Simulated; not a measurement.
# Hf2(Br)8: trial inputs and their diagnosis

2 inputs were typed for Hf2(Br)8. Each is run as it stands; the log then has to tell whether the result can be used.

Program: an electronic-structure code, Gaussian basis. Level of theory: the settings change from run to run. These are calculated values, not measurements.

6 further runs of the same task are left out: 5 that didn't finish, 1 set aside as unsound or not needed.

## (1) The relaxed structure

The structure was relaxed beforehand with PBE-D4/def2-SVP. Hf takes a core potential in def2 sets; no spin-orbit term is included.

10 atoms, charge 0, spin multiplicity 1.

Atoms are counted from 1 here; the program's logs count them from 0.

Bond lengths: Hf1–Br2 2.486 Å, Hf1–Br3 2.491 Å, Hf1–Br4 2.488 Å, Hf1–Br5 2.649 Å, Hf1–Br10 2.895 Å, Br5–Hf6 2.891 Å, Hf6–Br7 2.486 Å, Hf6–Br8 2.489 Å, Hf6–Br9 2.492 Å, Hf6–Br10 2.647 Å. Angles: Br2–Hf1–Br3 100.1°, Br2–Hf1–Br4 112.2°, Br2–Hf1–Br5 121.5°, Br2–Hf1–Br10 86.6°, Br3–Hf1–Br4 99.9°, Br3–Hf1–Br5 90.0°, Br3–Hf1–Br10 168.2°, Br4–Hf1–Br5 122.6°, Br4–Hf1–Br10 86.4°, Br5–Hf1–Br10 78.2°, Hf1–Br5–Hf6 101.8°, Br5–Hf6–Br7 86.7°, Br5–Hf6–Br8 86.3°, Br5–Hf6–Br9 168.2°, Br5–Hf6–Br10 78.3°, Br7–Hf6–Br8 112.2°, Br7–Hf6–Br9 100.1°, Br7–Hf6–Br10 121.4° and more.

## (2) Input 1

File in.yaml:

```yaml
crystal:
  periodic: [false, false, false]
  atoms:
    - {symbol: Hf, position_ang: [0.493346, 2.093800, -0.060152]}
    - {symbol: Br, position_ang: [0.731578, 2.822531, 2.304691]}
    - {symbol: Br, position_ang: [-0.745499, 4.042186, -0.993884]}
    - {symbol: Br, position_ang: [2.626489, 2.298073, -1.325228]}
    - {symbol: Br, position_ang: [-1.468653, 0.483612, -0.819768]}
    - {symbol: Hf, position_ang: [-0.492949, -2.092087, 0.059292]}
    - {symbol: Br, position_ang: [-0.729032, -2.828250, -2.303749]}
    - {symbol: Br, position_ang: [-2.628010, -2.291467, 1.323349]}
    - {symbol: Br, position_ang: [0.740873, -4.041543, 1.000921]}
    - {symbol: Br, position_ang: [1.471847, -0.486865, 0.814536]}
basis:
  gaussian: {orbitals: def2-mTZVP, fitting: {mean_field: def2-universal-jkfit}, point_charges: [{charge: 0.50, position_ang: [5.648, 0.125, 0.191]}]}
magnetization: {spin_polarized: true, initial_magnetization: 2}
hamiltonian: {xc: {name: r2SCANh}, dispersion: d3bj, pseudopotentials: {relativity: scalar}}
scf: {omitted_lower_state_checks: [starts]}
output: {forces: true}
```

On the command line:

```console
> dft run in.yaml --threads 6 --pin off --events-out ev --progress --plain --max-ram 7833MiB
```

Log:

```text
Warning: the engine holds no damping parameters fitted to this dispersion correction and functional, so the run takes those fitted to r2scanh beside the three-body term, which d3bj leaves out (hamiltonian.dispersion, under Limitations)
Functional definition: r2SCANh
  name "r2SCANh"
  cite "Bursch, Neugebauer, Ehlert & Grimme, J. Chem. Phys. 156, 134105 (2022) doi:10.1063/5.0086040"
  cite "Furness, Kaplan, Ning, Perdew & Sun, J. Phys. Chem. Lett. 11, 8208 (2020) doi:10.1021/acs.jpclett.0c02405"
  cite "Furness, Kaplan, Ning, Perdew & Sun, J. Phys. Chem. Lett. 11, 9248 (2020) doi:10.1021/acs.jpclett.0c03077"
  parent r2scan
  parameter a = 0.1
  parameter k0 = 0.174
  parameter k1 = 0.065
  parameter a1 = 4.9479
  exchange = (1 - a)*r2scan_x(k0 = k0, k1 = k1, a1 = a1) + a*exact_x
  correlation = r2scan_c
these checks for a lower state are left out or cut short: starts
2582 factors; integrals over basis functions are off by at most 4.9e-2 eV
Error: with its mean field the run needs 8.49 GiB of memory, and 7.64 GiB are given
refused for memory
```

Wall time 8.6 s (6 threads of Intel Xeon at 2.50GHz, shared host); peak memory 1 GiB.

What is wrong: The line that matters: «with its mean field the run needs 8.49 GiB of memory, and 7.64 GiB are given» The memory limit is under what the program plans for this job. It asks for 8.49 GiB, and 7.64 GiB are there. 

## (3) Input 2

File in.yaml:

```yaml
crystal:
  periodic: [false, false, false]
  atoms:
    - {symbol: Hf, position_ang: [0.518013, 2.198490, -0.063159]}
    - {symbol: Br, position_ang: [0.768157, 2.963657, 2.419926]}
    - {symbol: Br, position_ang: [-0.782774, 4.244295, -1.043578]}
    - {symbol: Br, position_ang: [2.757813, 2.412977, -1.391489]}
    - {symbol: Br, position_ang: [-1.542085, 0.507793, -0.860756]}
    - {symbol: Hf, position_ang: [-0.517597, -2.196692, 0.062257]}
    - {symbol: Xx, position_ang: [-0.765483, -2.969662, -2.418936]}
    - {symbol: Br, position_ang: [-2.759411, -2.406041, 1.389517]}
    - {symbol: Br, position_ang: [0.777917, -4.243620, 1.050967]}
    - {symbol: Br, position_ang: [1.545439, -0.511208, 0.855263]}
basis:
  gaussian: {orbitals: def2-TZVP}
hamiltonian: {xc: {name: CAM-B3LYP}, dispersion: d3bj}
scf: {lower_state_search: full}
```

Same command.

Log:

```text
Error: YAML parse error: error: line 10 column 16: `Xx` is not an element symbol (H … Og, case-exact)
  --> <input>:10:16
   |
 8 |     - {symbol: Br, position_ang: [-1.542085, 0.507793, -0.860756]}
 9 |     - {symbol: Hf, position_ang: [-0.517597, -2.196692, 0.062257]}
10 |     - {symbol: Xx, position_ang: [-0.765483, -2.969662, -2.418936]}
   |                ^ `Xx` is not an element symbol (H … Og, case-exact)
11 |     - {symbol: Br, position_ang: [-2.759411, -2.406041, 1.389517]}
12 |     - {symbol: Br, position_ang: [0.777917, -4.243620, 1.050967]}
   |
```

It took 0.05 s on 6 threads of Intel Xeon at 2.50GHz, shared host.

**Diagnosis.** Refused before any calculation. An element symbol is wrong. Its coordinates are also moved off the relaxed structure. Cure: correct the symbol.

## (4) Summary

```
input                level    ended                                                          cause    time
    1   r2SCANh/def2-mTZVP  refused  the memory limit is under what the program plans for this job   8.6 s
    2  CAM-B3LYP/def2-TZVP  refused                                     an element symbol is wrong  0.05 s
```

In words: 2 refused.
